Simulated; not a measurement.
# HfB2 (P6/mmm): spin response to a magnetic field, by script

Wanted for HfB2 (P6/mmm): the spin response to a magnetic field.

Program: the Python package of the program. Level of theory: DFT LDA, plane waves, PAW. These are calculated values, not measurements.

## Step 1: Starting point

The structure is hexagonal, space group P6/mmm (No. 191). Conventional cell: a = 3.140 Å, b = 3.140 Å, c = 3.480 Å, α = 90.00°, β = 90.00°, γ = 120.00°. Hf (site symmetry 6/mmm) is surrounded by 12 B at 2.51 Å. B (site symmetry -6m2) is surrounded by 3 B at 1.81 Å and 6 Hf at 2.51 Å.

No structure file is read: the coordinates are typed or built in the script.

## Step 2: The script

run_zeeman.py reads:

```python
# -*- coding: utf-8 -*-
"""Response of the spins of HfB2 to a Zeeman field."""

import dft as az
import numpy as np
import pandas as pd

vectors = np.array([
    [3.14, 0.0, 0.0],
    [-1.57, 2.71931977, 0.0],
    [0.0, 0.0, 3.48],
])
cell = (
    az.Lattice.of(vectors)
    .atom("Hf", (0.0, 0.0, 0.0))
    .atom("B", (1 / 3, 2 / 3, 0.5))
    .atom("B", (2 / 3, 1 / 3, 0.5))
)

setup = cell.calculation()
setup = setup.functional("LDA")
setup = setup.kpoints(8, 8, 6, center="gamma")
setup = setup.occupations(az.OccupationsMethod.FERMI_DIRAC, width=0.05)
setup = setup.spin("collinear")
# the field acts on the spins alone; such large fields lift the response over the noise
rows = []
for tesla in [-200, 0, 200]:
    data = (setup.magnetic_field(tesla) if tesla else setup).run().report
    rows.append((tesla, data["magnetization_mub"], data["free_energy_ev"], data["components"].get("e_zeeman", 0.0)))
print(pd.DataFrame(rows, columns=["B (T)", "moment muB", "F eV", "Zeeman term eV"]).round(4).to_string(index=False))
slope = np.polyfit([row[0] for row in rows], [row[1] for row in rows], 1)[0]
print(f"dM/dB = {1000 * slope:.4f} muB per 1000 T per cell")
```

## Step 3: What the engine is handed

The engine receives this input (first run):

```yaml
crystal:
  lattice:
    - [3.14, 0.0, 0.0]
    - [-1.57, 2.71931977, 0.0]
    - [0.0, 0.0, 3.48]
  atoms:
    - { symbol: Hf, position: [0.0, 0.0, 0.0] }
    - { symbol: B, position: [0.3333333333333333, 0.6666666666666666, 0.5] }
    - { symbol: B, position: [0.6666666666666666, 0.3333333333333333, 0.5] }
kpoints:
  mp_grid:
    grid: [8, 8, 6]
    shift: [0.0, 0.0, 0.0]
hamiltonian:
  xc: lda
magnetization:
  spin_polarized: true
  magnetic_field: -200.0
scf:
  occupations:
    method: fermi_dirac
    width: 0.05
```

## Step 4: Launch

The run is started by

```console
$ python run_zeeman.py
```

What it wrote:

```text
DeckWarning: basis.ecutwfc = 420 eV, auto-derived from the records' recommended cutoffs: set by Hf (normal level)
RunWarning: this spin-polarised run has no starting moment large enough to seed its density, so its SCF can try parallel moments of its own, which can die out, and starts no order whose moments cancel. Behind that start scf.lower_state_search: light tries no other order and makes no probe for moments, and off searches nothing, so another order or size of moments can lie lower. To look for one, give starting moments (crystal.atoms[].spin, magnetization.per_species, magnetization.initial_magnetization; a zero starts none), or type standard, which sets out from equal channels.
 B (T)  moment muB        F eV  Zeeman term eV
  -200     -0.0032 -15779.6564            -0.0
     0      0.0000 -15779.6564             0.0
   200      0.0032 -15779.6564            -0.0
dM/dB = 0.0161 muB per 1000 T per cell
```

(Warnings from the package without file and line.)

It took 8.9 s on 1 thread of Arm Neoverse V2, shared host; peak memory 0.42 GiB.

## Step 5: What changed from run to run

The engine's inputs for the other runs:

Run 2, against run 1:

```diff
@@ -18 +17,0 @@
-  magnetic_field: -200.0
```

Run 3, against run 1:

```diff
@@ -18 +18 @@
-  magnetic_field: -200.0
+  magnetic_field: 200.0
```

Lines on the test bed's own set-up are left out of the output.

A comment line of the script is reworded here; the code is as run.

## Step 6: Run by run

One row for each of the 3 runs:

| run | field (T) | energy from run 1 (meV/atom) | SCF cycles | CPU time (s) |
| --- | --- | --- | --- | --- |
| 1 | -200.0 | 0.00 | 14 | 3.5 |
| 2 | 0.0 | 0.01 | 10 | 1.5 |
| 3 | 200.0 | 0.00 | 13 | 3 |

Energies are free energies F = E - TS of the smeared occupations. 

## Step 7: Summary of results

| quantity | value |
| --- | --- |
| dM/dB | 0.0161 μB per 1000 T per cell |
| runs compared | 3 |
| range of energy | 0.01 meV/atom |

**Reading.** All 3 runs converged, in 10 to 14 cycles. Notes:
- For a metal this k-point mesh is coarse: on a finer one energies can move by several to tens of meV an atom and pressures by half a GPa or more, differences at one mesh by less.
- Spin-orbit coupling, which matters for elements this heavy, is left out.
- Orbital magnetism is left out. The response of a metal hangs strongly on mesh and smearing, and a straight-line fit holds only where the moment is linear in the field.
